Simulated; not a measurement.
# Tl2CdSnTe4: a relaxation, part 3 of 3

Aim: relax the cell and atoms of Tl2CdSnTe4.

DFT PBEsol, scalar-relativistic, plane waves, PAW. Earlier steps stand in the parts before.

## (4) Changing settings: mp_grid.shift [0.5, 0.5, 0.5], n_extra_bands 4

Input file input.yaml:

```yaml
crystal:
  lattice:
    - [-4.1933758861, 4.1933758861, 3.5546012946]
    - [4.1933758861, -4.1933758861, 3.5546012946]
    - [4.1933758861, 4.1933758861, -3.5546012946]
  atoms:
    - { symbol: Tl, position: [0.5, 0.0, 0.5] }
    - { symbol: Tl, position: [0.0, 0.5, 0.5] }
    - { symbol: Cd, position: [0.5, 0.5, 0.0] }
    - { symbol: Sn, position: [0.0, 0.0, 0.0] }
    - { symbol: Te, position: [0.4282765372, 0.4282765372, 0.3700237206] }
    - { symbol: Te, position: [0.5717234628, 0.9417471834, 0.0] }
    - { symbol: Te, position: [0.0582528166, 0.0582528166, 0.6299762794] }
    - { symbol: Te, position: [0.9417471834, 0.5717234628, 0.0] }
basis:
  ecutwfc: 420
kpoints:
  mp_grid: { grid: [8, 8, 8], shift: [0.5, 0.5, 0.5] }
hamiltonian:
  xc: pbesol
scf:
  occupations: { method: gaussian, width: 0.02 }
  n_extra_bands: 4
output:
  forces: true
  eigenvalues: true
  stress: true
```

Started as:

```console
$ dft run input.yaml --threads 4 --pin off --max-ram 9216MiB --backend cpu --events-out ev --progress --plain --runs-dir out
```

Output (excerpt; [...] marks lines left out):

```text
Warning: RAYON_NUM_THREADS=4 ignored (pool sized by the plan → 4); use --threads N
scf.n_extra_bands = 4 over 62 filled bands (N_el = 124.0): the run solves 66 bands
[...]
Pseudopotentials: kind: paw
Pseudopotential: Tl, paw, valence charge 13, recommended cutoff 420 eV (normal), Tl.paw
Pseudopotential: Cd, paw, valence charge 20, recommended cutoff 420 eV (normal), Cd.paw
Pseudopotential: Sn, paw, valence charge 14, recommended cutoff 420 eV (normal), Sn.paw
[...]
  atom   5  Te    -0.00220152    -0.00220152    -0.00076274
  atom   6  Te    -0.00220152     0.00220152     0.00076274
  atom   7  Te     0.00220152     0.00220152    -0.00076274
  atom   8  Te     0.00220152    -0.00220152     0.00076274
[...]
--- Stress (GPa, compression-positive) ---
        0.009508      -0.000000       0.000000
       -0.000000       0.009508      -0.000000
       -0.000000      -0.000000      -0.005340
  P = ⅓ Tr σ = 0.0046 GPa (0.046 kbar)
--- Band table (eV; the first three rows and the last of 56) ---
[...]
```

Run time: 24 s. Hardware: 4 threads of Intel Xeon Platinum 8488C (Sapphire Rapids), shared host; peak memory 1.2 GiB.

```csv
run,ending,energy change,pressure (GPa),gap (eV),force (eV/Å),cycles,time
step 3,converged,0,0.0,0.00,0.00,-,2.3 min
variant,converged,0.0 meV/atom,0.0,0.19,0.00,7,24 s
```

Changing the k-point mesh and band count moves the energy by 0.0 meV/atom, and a gap of 0.19 eV opens on the mesh. The energy is not variational in the mesh, so the sign tells nothing. A gap read on a mesh depends on which points the mesh holds, and a coarse mesh shifts the density too.

## (5) Second relaxation

Input file input.yaml:

```yaml
crystal:
  lattice:
    - [-4.1933758861, 4.1933758861, 3.5546012946]
    - [4.1933758861, -4.1933758861, 3.5546012946]
    - [4.1933758861, 4.1933758861, -3.5546012946]
  atoms:
    - { symbol: Tl, position: [0.5, 0.0, 0.5] }
    - { symbol: Tl, position: [0.0, 0.5, 0.5] }
    - { symbol: Cd, position: [0.5, 0.5, 0.0] }
    - { symbol: Sn, position: [0.0, 0.0, 0.0] }
    - { symbol: Te, position: [0.4282765372, 0.4282765372, 0.3700237206] }
    - { symbol: Te, position: [0.5717234628, 0.9417471834, 0.0] }
    - { symbol: Te, position: [0.0582528166, 0.0582528166, 0.6299762794] }
    - { symbol: Te, position: [0.9417471834, 0.5717234628, 0.0] }
basis:
  ecutwfc: 420
kpoints:
  mp_grid: { grid: [8, 8, 8] }
hamiltonian:
  xc: pbesol
scf:
  occupations: { method: gaussian, width: 0.1 }
output:
  forces: true
  stress: true
  eigenvalues: true
  write_density: true
  write_potential: true
  elf: true
  volumetric_format: npy
relax:
  adjacent_minimum: "off"
  f_tol: 0.005
  max_steps: 80
  cell: { stress_tol: 0.05 }
```

Started as:

```console
$ dft run input.yaml --threads 4 --pin off --max-ram 9216MiB --backend cpu --events-out ev --progress --plain --runs-dir out
```

Output:

```text
Warning: RAYON_NUM_THREADS=4 ignored (pool sized by the plan → 4); use --threads N
[... 9 set-up lines as earlier in the session ...]
Crystal: 8 atoms, lattice volume = 250.022 Å³
Basis set: ecut = 420 eV, 4891 PW (Γ), exchange–correlation on 96×96×96 points (8 copies of the dense FFT grid, shifted against one another)
Bands: 75, of which v1, the nominal top of the filled ones, is band 62 counted from 1 (61 counted from 0)
[... 1 set-up line as earlier in the session ...]
Space group: I-42m (ITA 121), of the structure as read, at distance tolerance 6.3e-5 Å
k-points: 59 of 512 (time reversal used)
[... 16 set-up lines as earlier in the session ...]
SCF iter   1: F=—  HF=-64333.374620 eV  |F-HF|=—  |Δ(HF+E_count)|=         —  Δρ=3.04e-3  dr2=2.86e-2  ethr=1.77e-3  ⟨swp⟩=7.3  Hψ=17502  notcnv=0  defer=43
preconditioner: auto → Resta (q_TF=auto, 2.427 Å⁻¹)  ε∞=4.2  [insulator: Δε(μ)=0.114 eV  Ē_g=10.621 eV  σ=0.100 eV  W_gap=0.52  n_scr=70 (ndim 8)  ℏωp=19.1 eV  f_vac=0.000  D(μ)=0.18/eV (n_scr^D=0)  ε∞_Penn≈4.2]
SCF iter   2: F=—  HF=-64333.365852 eV  |F-HF|=—  |Δ(HF+E_count)|=   8.77e-3  Δρ=1.32e-3  dr2=5.88e-3  ethr=2.30e-5  ⟨swp⟩=2.0  Hψ=7368  notcnv=0  defer=53
SCF iter   3: F=—  HF=-64333.364982 eV  |F-HF|=—  |Δ(HF+E_count)|=   8.70e-4  Δρ=3.38e-4  dr2=3.18e-4  ethr=4.74e-6  ⟨swp⟩=2.9  Hψ=7361  notcnv=0  defer=53
SCF iter   4: F=—  HF=-64333.365021 eV  |F-HF|=—  |Δ(HF+E_count)|=   3.91e-5  Δρ=1.32e-4  dr2=5.72e-5  ethr=2.57e-7  ⟨swp⟩=2.0  Hψ=7452  notcnv=0  defer=53
SCF iter   5: F=—  HF=-64333.364937 eV  |F-HF|=—  |Δ(HF+E_count)|=   8.46e-5  Δρ=3.55e-5  dr2=3.52e-6  ethr=4.62e-8  ⟨swp⟩=2.0  Hψ=7685  notcnv=0  defer=53
SCF iter   6: F=—  HF=-64333.364938 eV  |F-HF|=—  |Δ(HF+E_count)|=   1.12e-6  Δρ=1.53e-5  dr2=4.56e-7  ethr=2.84e-9  ⟨swp⟩=2.0  Hψ=7744  notcnv=0  defer=53
SCF iter   7: F=-64333.364938 eV  HF=-64333.364938 eV  |F-HF|=2.55e-9  |Δ(HF+E_count)|=   1.43e-8  Δρ=3.50e-6  dr2=3.01e-8  ethr=8.06e-11  ⟨swp⟩=15.7  Hψ=35342  notcnv=0
SCF 1 converged in 7 iterations: F = -64333.364938 eV  dr2 = 3.01e-8
relax step   1: F+E_penalty+E_count = -64333.36493772 eV  Δ(F+E_penalty+E_count) = +0.000e0 eV  max|allowed force component| = 1.483e-3 eV/Å  Δτ_max = 0.0000 Å  P = +0.001 GPa  Ω = 250.022 Å³  (7 SCF iters, dr2 threshold 1.00e-7 eV, accepted)
[... 2 set-up lines as earlier in the session ...]
iter 1 solved again at ethr=2.44e-7 eV; its pass at ethr=3.10e-3 eV (dr2=3.02e-4 eV) is discarded
SCF iter   1: F=—  HF=-64333.365020 eV  |F-HF|=—  |Δ(HF+E_count)|=         —  Δρ=3.73e-6  dr2=3.68e-8  ethr=2.44e-7  ⟨swp⟩=3.9  Hψ=29143  notcnv=0
eigensolver tolerance schedule: the retry pair's looser diagonalisation over-reported the residual by 8206.61 of it (diagonalisation noise at 1.82 of the residual, at the tolerance the schedule requests for it); recorded, not acted on — ethr = c·dr2/N_el stays at c = 1.0e-1
preconditioner: auto → Resta (q_TF=auto, 2.427 Å⁻¹)  ε∞=4.2  [insulator: Δε(μ)=0.136 eV  Ē_g=10.656 eV  σ=0.100 eV  W_gap=0.60  n_scr=70 (ndim 8)  ℏωp=19.1 eV  f_vac=0.000  D(μ)=0.16/eV (n_scr^D=0)  ε∞_Penn≈4.2]
SCF iter   2: F=—  HF=-64333.364938 eV  |F-HF|=—  |Δ(HF+E_count)|=   8.18e-5  Δρ=2.05e-6  dr2=1.14e-8  ethr=2.97e-11  ⟨swp⟩=4.2  Hψ=11324  notcnv=0
SCF iter   3: F=—  HF=-64333.364938 eV  |F-HF|=—  |Δ(HF+E_count)|=   3.64e-9  Δρ=1.08e-6  dr2=3.76e-9  ethr=9.19e-12  ⟨swp⟩=2.1  Hψ=6842  notcnv=0
SCF iter   4: F=—  HF=-64333.364938 eV  |F-HF|=—  |Δ(HF+E_count)|=   2.08e-9  Δρ=2.39e-7  dr2=2.17e-10  ethr=3.03e-12  ⟨swp⟩=2.0  Hψ=5872  notcnv=0
SCF iter   5: F=-64333.364938 eV  HF=-64333.364938 eV  |F-HF|=1.46e-11  |Δ(HF+E_count)|=  1.46e-11  Δρ=1.02e-7  dr2=2.82e-11  ethr=1.00e-12  ⟨swp⟩=8.9  Hψ=22824  notcnv=0
SCF 2 converged in 5 iterations: F = -64333.364938 eV  dr2 = 2.82e-11
relax step   2: F+E_penalty+E_count = -64333.36493772 eV  Δ(F+E_penalty+E_count) = -7.582e-9 eV  max|allowed force component| = 1.487e-3 eV/Å  Δτ_max = 0.0000 Å  P = +0.001 GPa  Ω = 250.022 Å³  stress off target by 5.81e-3 GPa  SCF on the basis re-selected at this cell (its energy is not comparable with the rows above)  (5 SCF iters)
basis re-selected at this cell: Δ(F+E_penalty+E_count) = -7.582e-9 eV, ΔP = +0.000 GPa vs the last step (what re-selecting the basis moved, of the pressure what is left beyond the Pulay correction that the steps carried, after the strain that the cell walked since its last selection, with what the two solves' SCF thresholds leave and, on support functions, any second-order correction that the steps lacked; it is no measure of the basis error at this ecutwfc). This SCF's stress stands 5.81e-3 GPa from its target on what of the cell is left free (relax.cell.stress_tol is 5.00e-2 GPa) and its largest allowed force component is 1.49e-3 eV/Å (relax.f_tol is 5.00e-3 eV/Å): within both
SCF converged after 5 iterations
Free energy (F): -64333.364938 eV
Harris-Foulkes:  -64333.364938 eV  (|F-HF|=1.46e-11)
Internal energy: -64333.364128 eV  (E = F + TS)
E sigma→0 (E₀):  -64333.364533 eV
Entropy (-TS):   -0.000810 eV (-0.101 meV/atom)
Fermi energy:    9.049548 eV
--- Per-component energies (eV) ---
  E_band       = -1623.186379
  E_kinetic    = 2080.301779
  E_local      = -11806.406133  (includes V_loc(G=0)·N_el)
  E_nonlocal   = -585.129662
  E_hartree    = 6334.444026
  E_xc         = -1506.153483
  E_vxc        = -1019.236453  (∫ρ·V_xc dr)
  E_paw        = -46452.057495  (= ΣΔE_a)
  E_vpaw       = -2961.603521  (= ΣTr[D̂ρ^β])
  E_aug_tail   = -0.000697  (compensation charges beyond the density's cutoff)
  E_ewald      = -12400.565052
  E_core_change = 2.202590  (= ΣΔE_core)
  E_smearing   = -0.000810  (= −TS)
  E_closure    = 0.000000  (closes the sum)
  Σ components = -64333.364938   (vs F -64333.364938, Δ=0.00e0)
--- Forces (eV/Å), atoms counted from 1 ---
  atom   1  Tl     0.00000000     0.00000000     0.00000000
  atom   2  Tl    -0.00000000    -0.00000000     0.00000000
  atom   3  Cd     0.00000000     0.00000000     0.00000000
  atom   4  Sn     0.00000000     0.00000000     0.00000000
  atom   5  Te     0.00047152     0.00047152     0.00148717
  atom   6  Te     0.00047152    -0.00047152    -0.00148717
  atom   7  Te    -0.00047152    -0.00047152     0.00148717
  atom   8  Te    -0.00047152     0.00047152    -0.00148717
  max |Σ_I F_I| component: 1.73e-18 eV/Å
--- Stress (GPa, compression-positive) ---
       -0.001706      -0.000000      -0.000000
       -0.000000      -0.001706      -0.000000
       -0.000000      -0.000000       0.005813
  P = ⅓ Tr σ = 0.0008 GPa (0.008 kbar)
--- Band table (eV; the first three rows and the last of 59) ---
  k-point 0: bands = ["-93.3524", "-54.4561", "-54.4407", "-54.4407", "-27.5201", "-27.5201", "-27.5194", "-27.5187", "-27.4924", "-27.4918", "-27.4901", "-27.4901", "-27.4521", "-27.4510", "-27.4510", "-27.4510", "-27.3613", "-27.3613", "-27.3610", "-27.3604", "-27.3604", "-27.3602", "-27.3599", "-27.3599", "-12.8717", "-12.8717", "-12.8543", "-12.8395", "-12.8199", "-3.1993", "-2.3085", "-2.2345", "-2.2345", "-2.1716", "-1.9364", "-1.9162", "-1.9154", "-1.8641", "-1.8641", "-1.7803", "-1.4816", "-1.3667", "-1.3667", "0.4877", "0.6559", "0.7311", "0.7388", "0.7388", "2.0166", "3.6903", "4.4267", "4.6431", "4.8135", "4.8135", "5.5197", "5.5197", "5.6749", "5.8493", "7.6890", "7.6890", "8.3122", "8.3894", "10.4313", "11.7838", "12.2381", "12.2760", "12.2760", "13.3310", "13.3611", "13.3611", "13.8299", "13.8299", "14.6072", "14.6105", "14.6105"]
  k-point 1: bands = ["-93.3524", "-54.4561", "-54.4407", "-54.4407", "-27.5201", "-27.5201", "-27.5193", "-27.5187", "-27.4924", "-27.4918", "-27.4902", "-27.4901", "-27.4520", "-27.4511", "-27.4510", "-27.4509", "-27.3613", "-27.3613", "-27.3610", "-27.3604", "-27.3604", "-27.3603", "-27.3599", "-27.3598", "-12.8717", "-12.8717", "-12.8543", "-12.8395", "-12.8199", "-3.1584", "-2.3058", "-2.2397", "-2.2167", "-2.1716", "-1.9402", "-1.9175", "-1.9147", "-1.8645", "-1.8641", "-1.7811", "-1.5123", "-1.3933", "-1.3877", "0.4867", "0.6548", "0.7129", "0.7228", "0.7382", "2.0083", "3.5286", "4.2051", "4.7034", "4.9670", "4.9983", "5.4269", "5.6256", "5.9399", "6.0238", "7.4471", "7.9129", "8.3623", "8.4147", "10.2648", "11.4203", "11.9416", "12.3294", "12.4009", "12.9852", "13.0438", "13.4663", "13.7426", "13.7652", "14.4696", "14.6161", "14.8764"]
  k-point 2: bands = ["-93.3524", "-54.4561", "-54.4407", "-54.4407", "-27.5202", "-27.5201", "-27.5192", "-27.5187", "-27.4923", "-27.4917", "-27.4903", "-27.4901", "-27.4519", "-27.4512", "-27.4510", "-27.4509", "-27.3613", "-27.3612", "-27.3610", "-27.3605", "-27.3604", "-27.3604", "-27.3599", "-27.3598", "-12.8717", "-12.8717", "-12.8543", "-12.8395", "-12.8199", "-3.0436", "-2.3030", "-2.2593", "-2.1715", "-2.1673", "-1.9530", "-1.9207", "-1.9132", "-1.8655", "-1.8640", "-1.7829", "-1.6084", "-1.4449", "-1.4412", "0.4889", "0.6524", "0.6534", "0.7035", "0.7365", "2.0146", "3.2116", "3.9364", "4.8364", "5.0034", "5.1635", "5.6362", "6.0149", "6.3461", "6.6367", "7.0999", "8.1789", "8.2558", "8.4435", "10.0726", "10.8535", "11.3307", "12.0171", "12.2305", "12.5505", "12.7582", "13.1153", "13.8320", "13.8338", "14.4326", "14.5785", "15.1393"]
  k-point 58: bands = ["-93.3524", "-54.4561", "-54.4407", "-54.4407", "-27.5203", "-27.5201", "-27.5189", "-27.5189", "-27.4915", "-27.4915", "-27.4908", "-27.4905", "-27.4516", "-27.4516", "-27.4511", "-27.4508", "-27.3610", "-27.3610", "-27.3608", "-27.3608", "-27.3607", "-27.3601", "-27.3601", "-27.3600", "-12.8717", "-12.8717", "-12.8542", "-12.8395", "-12.8200", "-2.4589", "-2.1768", "-2.1768", "-2.1718", "-1.9799", "-1.9799", "-1.9485", "-1.9384", "-1.9089", "-1.8662", "-1.8662", "-1.8620", "-1.8110", "-1.7612", "0.5587", "0.5814", "0.5814", "0.6201", "0.6312", "1.8677", "2.0186", "3.4463", "5.5863", "5.9849", "6.6037", "6.6037", "6.7723", "6.9176", "6.9176", "8.0767", "8.0767", "8.3636", "9.1038", "9.4802", "9.7655", "11.3092", "11.3092", "11.3512", "11.3512", "11.5051", "12.1770", "12.1770", "12.4066", "13.6211", "14.3071", "14.3071"]
--- Relaxed structure (1 steps of the walk, 1 accepted, 1 SCFs on fresh bases) ---
  F+E_penalty+E_count = -64333.36493772 eV   max|allowed force component| = 1.487e-3 eV/Å   (the final SCF, on the basis selected at the relaxed cell)
  cell:  # Å, volume = 250.0221 Å³
    - [-4.1933758861, 4.1933758861, 3.5546012946]
    - [4.1933758861, -4.1933758861, 3.5546012946]
    - [4.1933758861, 4.1933758861, -3.5546012946]
  atoms:
    - { symbol: Tl, position: [0.49999999999999994, 0.0, 0.49999999999999994] }
    - { symbol: Tl, position: [0.0, 0.49999999999999994, 0.49999999999999994] }
    - { symbol: Cd, position: [0.4999999999999999, 0.4999999999999999, 0.0] }
    - { symbol: Sn, position: [0.0, 0.0, 0.0] }
    - { symbol: Te, position: [0.4282765371999999, 0.4282765371999999, 0.37002372059999994] }
    - { symbol: Te, position: [0.5717234627999999, 0.9417471833999997, 0.0] }
    - { symbol: Te, position: [0.058252816600000035, 0.058252816600000035, 0.6299762793999999] }
    - { symbol: Te, position: [0.9417471833999997, 0.5717234627999999, 0.0] }
```

It took 63 s on 4 threads of Intel Xeon Platinum 8488C (Sapphire Rapids), shared host; peak memory 1.3 GiB.

Relaxation path:

```
step  energy from step 1 (eV/cell)  largest force component (eV/Å)  pressure (GPa)  volume (Å³)
   1                        0.0000                          0.0015            0.00       250.02
   2                        0.0000                          0.0015            0.00       250.02
```

Step 1 is the start. Step 2 repeats the geometry before it on a plane-wave basis chosen anew for that cell, so its energy need not be comparable with the rows above.

Lengths and angles in the start's conventional setting:

|  | before | after | change |
| --- | --- | --- | --- |
| a (Å) | 8.387 | 8.387 | 0.0 % |
| b (Å) | 8.387 | 8.387 | 0.0 % |
| c (Å) | 7.109 | 7.109 | 0.0 % |
| volume (Å³/atom) | 31.25 | 31.25 | 0.0 % |
| shortest distance (Å) | 2.794 | 2.794 | 0.0 % |
| space group (0.01 Å) | I-42m | I-42m | same |

Forces and stress were held to the start's 8 operations: a distortion of lower symmetry was not tested.

Axes a, b and c in the maps are those of this run's conventional cell (a, b, c = 8.387, 8.387, 7.109 Å).

Density in a lattice plane of the grid's cell (edges 8.39 and 7.11 Å, at 0.000 of the third edge), which holds Tl and Cd and Sn.

Ten even steps from '0' (0.04 e/Å³) to '9' (25.44 e/Å³):
```
210000000001110000000001
000000000000000000000000
000000000000000000000000
000000000000000000000000
000000000000000000000000
000000000000000000000000
420000000001110000000002
961000000002320000000016
420000000001110000000002
000000000000000000000000
000000000000000000000000
000000000000000000000000
000000000000000000000000
000000000000000000000000
210000000001110000000001
630000000002320000000003
```
Columns run along the first of these edges and rows up along the second, over one cell in 24 and 16 even steps from the bottom left corner. Atoms in the plane (fractional): Tl at (0.50, 0.50), Tl at (0.50, 0.00), Cd at (0.00, 0.50), Sn at (0.00, 0.00).

ELF in the same plane.

Ten even steps from ' ' (0.00) to '@' (0.91):
```
  ..------::..  ::--==::  ::==--::  ..::------..
------====--::....::--======--::....::--====----
::----====++==::....::::--::::....::==++====----
..::--==++++++--..              ..--++++++==--::
....::--==++==::....::::--::::....::==++==--::..
--::::::----::....::--======--::....::----::::::
##++--::....    ::--==::  ::==--::    ....::--++
@@##==::....    ::==--  ..  --==::    ....::==##
##++--::....    ::--==::  ::==--::    ....::--++
--::::::----::....::--======--::....::----::::::
....::--==++==::....::::--::::....::==++==--::..
..::--==++++++--..              ..--++++++==--::
::----====++==::....::::--::::....::==++====----
------====--::....::--======--::....::--====----
  ..------::..  ::--==::  ::==--::  ..::------..
    ::----..    ::==--  ..  --==::    ..----::  
```
Columns run along the first of these edges and rows up along the second, over one cell in 24 and 16 even steps from the bottom left corner. Atoms in the plane (fractional): Tl at (0.50, 0.50), Tl at (0.50, 0.00), Cd at (0.00, 0.50), Sn at (0.00, 0.00).

Both are smooth fields of the valence electrons: close to the nuclei they are not physical.

The highest ELF values outside the cores: 0.74 beside Te, off the lines to its neighbours, 1.3 Å from Te; 0.66 on the Te–Sn line, 1.3 Å from Te.

## (6) What came out

The summary covers parts 1 to 3. Changes of volume or cell count from the first structure of part 1.

| quantity | value |
| --- | --- |
| relaxed cell (conventional) | a = 8.387 Å, b = 8.387 Å, c = 7.109 Å, α = 90.00°, β = 90.00°, γ = 90.00° |
| space group (0.01 Å) | I-42m (No. 121) |
| volume | 31.25 Å³/atom |
| formation energy (elements from runs with the same settings, not shown) | -0.27 eV/atom |
| gap on the mesh | none (metal) |
| step 4, run with mp_grid.shift [0.5, 0.5, 0.5], n_extra_bands 4 (against step 3) | 0.0 meV/atom; a gap of 0.19 eV opens on the mesh |

**Reading.** The cell shrank by 2.4 % in volume on relaxing. The start is a reported cell, which holds thermal expansion that this zero-temperature run lacks. These runs have no spin-orbit coupling; with Te, Tl it would split and shift bands.

These are semilocal Kohn-Sham gaps, which aren't the measured quantity. Such gaps usually fall short of the measured ones; spin-orbit coupling, left out here, narrows gaps with Te, Tl, so the two errors partly cancel.
